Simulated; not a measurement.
**Si₂GeH₆ (singlet): geometry optimisation**

Where does this start of Si₂GeH₆ (singlet) end when it is relaxed?

Method: RKS PBE0/def2-SVP; program: unnamed code, Gaussian basis.

## Step 1: The starting structure

9 atoms, charge 0, spin multiplicity 1.

Atoms are counted from 1 here; the program's logs count them from 0.

Bond lengths: Si1–Si2 2.340 Å, Si1–Ge3 2.420 Å, Si1–H4 1.475 Å, Si1–H5 1.473 Å, Si2–Ge3 2.478 Å, Si2–H6 1.468 Å, Si2–H7 1.467 Å, Ge3–H8 1.548 Å, Ge3–H9 1.548 Å. Angles: Si2–Si1–Ge3 62.7°, Si2–Si1–H4 104.9°, Si2–Si1–H5 104.9°, Ge3–Si1–H4 129.2°, Ge3–Si1–H5 127.8°, H4–Si1–H5 102.9°, Si1–Si2–Ge3 60.2°, Si1–Si2–H6 128.5°, Si1–Si2–H7 127.5°, Ge3–Si2–H6 102.9°, Ge3–Si2–H7 102.6°, H6–Si2–H7 102.9°, Si1–Ge3–Si2 57.1°, Si1–Ge3–H8 97.2°, Si1–Ge3–H9 97.1°, Si2–Ge3–H8 127.5°, Si2–Ge3–H9 128.6°, H8–Ge3–H9 96.5°.

The start is a generated structure. Sticks and bond lists go by distance. No spin-orbit coupling is included. 

## Step 2: The run

The input, in.yaml:

```yaml
crystal:
  periodic: [false, false, false]
  atoms:
    - {symbol: Si, position_ang: [-1.090090, -0.069910, -0.693650]}
    - {symbol: Si, position_ang: [0.959020, 1.009310, -0.361390]}
    - {symbol: Ge, position_ang: [0.303000, -0.869530, 1.115870]}
    - {symbol: H, position_ang: [-1.085500, -0.460990, -2.115430]}
    - {symbol: H, position_ang: [-2.096210, 1.004960, -0.651190]}
    - {symbol: H, position_ang: [1.285860, 2.076190, 0.592410]}
    - {symbol: H, position_ang: [2.278250, 0.588490, -0.846520]}
    - {symbol: H, position_ang: [0.243560, -2.374130, 0.756610]}
    - {symbol: H, position_ang: [-0.797900, -0.904380, 2.203300]}
basis:
  gaussian: {orbitals: def2-SVP}
hamiltonian: {xc: pbe0}
relax: {f_tol: 0.01, max_steps: 150}
```

On the command line:

```bash
dft run in.yaml --threads 1 --pin off --events-out ev --progress --plain --max-ram 24576MiB --backend cuda --devices 0, --max-vram 18GiB
```

The log of the run:

```text
Functional definition: PBE0
  name "PBE0"
  cite "Adamo & Barone, J. Chem. Phys. 110, 6158 (1999) doi:10.1063/1.478522"
  cite "Perdew, Burke & Ernzerhof, Phys. Rev. Lett. 77, 3865 (1996) doi:10.1103/PhysRevLett.77.3865"
  parent pbe
  parameter a = 0.25
  parameter kappa = 0.804
  parameter beta = 0.06672455060314922
  exchange = (1 - a)*pbe_x(kappa = kappa, mu = beta*pi^2/3) + a*exact_x
  correlation = pbe_c(beta = beta)
1011 factors; integrals over basis functions are off by at most 4.3e-4 eV
mean field evaluation 1: about -72343.0483 eV, gradient 1.4e1 eV
mean field evaluation 2: about -72343.3363 eV, gradient 1.1e1 eV
mean field evaluation 4: about -72343.5330 eV, gradient 4.6e-1 eV
mean field evaluation 8: about -72343.5321 eV, gradient 1.1e-2 eV
mean field -72343.53214199 eV, -2658.5757700108 hartree, gradient 2.4e-5 eV, S^2 0.000000; 0 other end points of the search recorded, 0 dependent functions left out
the calculation of the forces begins
reference -72343.53216988 eV, -2658.5757710357 hartree; 33, 33 occupied and 65, 65 virtual orbitals, 1011 factors
relax step   1: F+E_penalty+E_count = -72343.53214199 eV  Δ(F+E_penalty+E_count) = +0.000e0 eV  max|allowed force component| = 6.793e-1 eV/Å  Δτ_max = 0.0000 Å  (23 SCF iters, accepted)
these checks for a lower state are left out or cut short: starts, cluster_reference, orbital_swaps, neighbouring_geometries, increment
1011 factors; integrals over basis functions are off by at most 4.4e-4 eV
mean field evaluation 16: about -72343.9737 eV, gradient 3.0e-1 eV
mean field -72343.97239297 eV, -2658.5919489361 hartree, gradient 1.3e-5 eV, S^2 0.000000; 0 other end points of the search recorded, 0 dependent functions left out
the calculation of the forces begins
reference -72343.97242128 eV, -2658.5919499762 hartree; 33, 33 occupied and 65, 65 virtual orbitals, 1011 factors
relax step   2: F+E_penalty+E_count = -72343.97239297 eV  Δ(F+E_penalty+E_count) = -4.403e-1 eV  max|allowed force component| = 7.321e-1 eV/Å  Δτ_max = 0.1948 Å  (25 SCF iters, accepted)
these checks for a lower state are left out or cut short: starts, cluster_reference, orbital_swaps, neighbouring_geometries, increment
1011 factors; integrals over basis functions are off by at most 3.9e-4 eV
mean field -72344.22685853 eV, -2658.6013003728 hartree, gradient 1.5e-5 eV, S^2 0.000000; 0 other end points of the search recorded, 0 dependent functions left out
the calculation of the forces begins
reference -72344.22688656 eV, -2658.6013014030 hartree; 33, 33 occupied and 65, 65 virtual orbitals, 1011 factors
relax step   3: F+E_penalty+E_count = -72344.22685853 eV  Δ(F+E_penalty+E_count) = -2.545e-1 eV  max|allowed force component| = 1.851e-1 eV/Å  Δτ_max = 0.2000 Å  (26 SCF iters, accepted)
these checks for a lower state are left out or cut short: starts, cluster_reference, orbital_swaps, neighbouring_geometries, increment
1011 factors; integrals over basis functions are off by at most 4.0e-4 eV
mean field evaluation 32: about -72344.2471 eV, gradient 2.3e-5 eV
mean field -72344.24710070 eV, -2658.6020442589 hartree, gradient 2.3e-5 eV, S^2 0.000000; 0 other end points of the search recorded, 0 dependent functions left out
the calculation of the forces begins
reference -72344.24712872 eV, -2658.6020452885 hartree; 33, 33 occupied and 65, 65 virtual orbitals, 1011 factors
relax step   4: F+E_penalty+E_count = -72344.24710070 eV  Δ(F+E_penalty+E_count) = -2.024e-2 eV  max|allowed force component| = 1.100e-1 eV/Å  Δτ_max = 0.0636 Å  (23 SCF iters, accepted)
these checks for a lower state are left out or cut short: starts, cluster_reference, orbital_swaps, neighbouring_geometries, increment
1011 factors; integrals over basis functions are off by at most 4.0e-4 eV
mean field -72344.24781048 eV, -2658.6020703428 hartree, gradient 1.3e-5 eV, S^2 0.000000; 0 other end points of the search recorded, 0 dependent functions left out
the calculation of the forces begins
reference -72344.24783849 eV, -2658.6020713722 hartree; 33, 33 occupied and 65, 65 virtual orbitals, 1011 factors
relax step   5: F+E_penalty+E_count = -72344.24781048 eV  Δ(F+E_penalty+E_count) = -7.098e-4 eV  max|allowed force component| = 1.166e-2 eV/Å  Δτ_max = 0.0083 Å  (24 SCF iters, accepted)
these checks for a lower state are left out or cut short: starts, cluster_reference, orbital_swaps, neighbouring_geometries, increment
1011 factors; integrals over basis functions are off by at most 4.0e-4 eV
mean field -72344.24787167 eV, -2658.6020725914 hartree, gradient 5.8e-5 eV, S^2 0.000000; 0 other end points of the search recorded, 0 dependent functions left out
the calculation of the forces begins
reference -72344.24789968 eV, -2658.6020736207 hartree; 33, 33 occupied and 65, 65 virtual orbitals, 1011 factors
relax step   6: F+E_penalty+E_count = -72344.24787167 eV  Δ(F+E_penalty+E_count) = -6.119e-5 eV  max|allowed force component| = 1.990e-3 eV/Å  Δτ_max = 0.0030 Å  (18 SCF iters, accepted)
1011 factors; integrals over basis functions are off by at most 4.0e-4 eV
mean field -72344.24787167 eV, -2658.6020725914 hartree, gradient 5.8e-5 eV, S^2 0.000000; 1 other end points of the search recorded, 0 dependent functions left out
the calculation of the forces begins
reference -72344.24789968 eV, -2658.6020736207 hartree; 33, 33 occupied and 65, 65 virtual orbitals, 1011 factors
Total energy: -72344.24789968 eV, -2658.6020736207 hartree
Atom 0 at    -1.028847     0.156569    -0.878255 Å, force     0.001884     0.001028     0.000397 eV/Å
Atom 1 at     1.072820     0.832472    -0.101818 Å, force    -0.001540    -0.000493    -0.000440 eV/Å
Atom 2 at    -0.043779    -0.981713     0.972896 Å, force     0.000550     0.001586    -0.001932 eV/Å
Atom 3 at    -1.109986    -0.553543    -2.187390 Å, force    -0.000170     0.000258     0.001565 eV/Å
Atom 4 at    -2.199710     1.043863    -0.620384 Å, force     0.000945    -0.000914    -0.000617 eV/Å
Atom 5 at     1.179483     2.131026     0.624210 Å, force     0.000125    -0.001805    -0.000525 eV/Å
Atom 6 at     2.270343     0.529478    -0.937831 Å, force    -0.001567     0.000828     0.000913 eV/Å
Atom 7 at     0.493584    -2.401408     0.758835 Å, force     0.000777    -0.001990    -0.001139 eV/Å
Atom 8 at    -0.633917    -0.756733     2.369747 Å, force    -0.001002     0.001501     0.001778 eV/Å
Dipole moment:    -0.000015     0.000929    -0.000909 e Å
```

Run time: 15 s. Hardware: 1 × NVIDIA H100 80GB HBM3 with 1 thread of AMD EPYC 7R13 (Zen 3), shared host; peak host memory 0.79 GiB.

Energy and force along the way:

```csv
step,energy from step 1 (eV),largest force component (eV/Å)
1,0.0000,0.6793
2,-0.4403,0.7321
3,-0.6947,0.1851
4,-0.7150,0.1100
5,-0.7157,0.0117
6,-0.7157,0.0020
```

Bonds that changed most:

```csv
bond,before (Å),after (Å),change (Å)
Si2–Ge3,2.478,2.386,-0.092
Si1–Ge3,2.420,2.386,-0.034
Si2–H7,1.467,1.492,+0.024
Si2–H6,1.468,1.492,+0.024
Si1–H5,1.473,1.492,+0.019
Si1–H4,1.475,1.492,+0.017
Ge3–H8,1.548,1.533,-0.015
Ge3–H9,1.548,1.533,-0.015
```

Mulliken charges at the end point, from the report:

```csv
atom,value (e)
Si1,0.05
Si2,0.05
Ge3,-0.01
H4,-0.02
H5,-0.02
H6,-0.02
H7,-0.02
H8,-0.02
H9,-0.02
```

At the end: Bond lengths: Si1–Si2 2.340 Å, Si1–Ge3 2.386 Å, Si1–H4 1.492 Å, Si1–H5 1.492 Å, Si2–Ge3 2.386 Å, Si2–H6 1.492 Å, Si2–H7 1.492 Å, Ge3–H8 1.533 Å, Ge3–H9 1.533 Å. Angles: Si2–Si1–Ge3 60.6°, Si2–Si1–H4 118.5°, Si2–Si1–H5 118.4°, Ge3–Si1–H4 118.4°, Ge3–Si1–H5 118.3°, H4–Si1–H5 113.1°, Si1–Si2–Ge3 60.6°, Si1–Si2–H6 118.5°, Si1–Si2–H7 118.4°, Ge3–Si2–H6 118.4°, Ge3–Si2–H7 118.3°, H6–Si2–H7 113.1°, Si1–Ge3–Si2 58.7°, Si1–Ge3–H8 118.6°, Si1–Ge3–H9 118.6°, Si2–Ge3–H8 118.5°, Si2–Ge3–H9 118.6°, H8–Ge3–H9 113.5°.

## Step 3: Outcome

| quantity | value |
| --- | --- |
| steps | 6 |
| energy gained | 0.716 eV |
| shift from the start (rms) | 0.247 Å |
| total energy | -72344.2479 eV |
| dipole moment | 0.01 D |

In words: The bonds of the start are those of the end. Si2–Ge3 went from 2.478 to 2.386 Å. No vibrations were run, so this is a stationary point, not a proven minimum, and this spin need not be the ground state's.
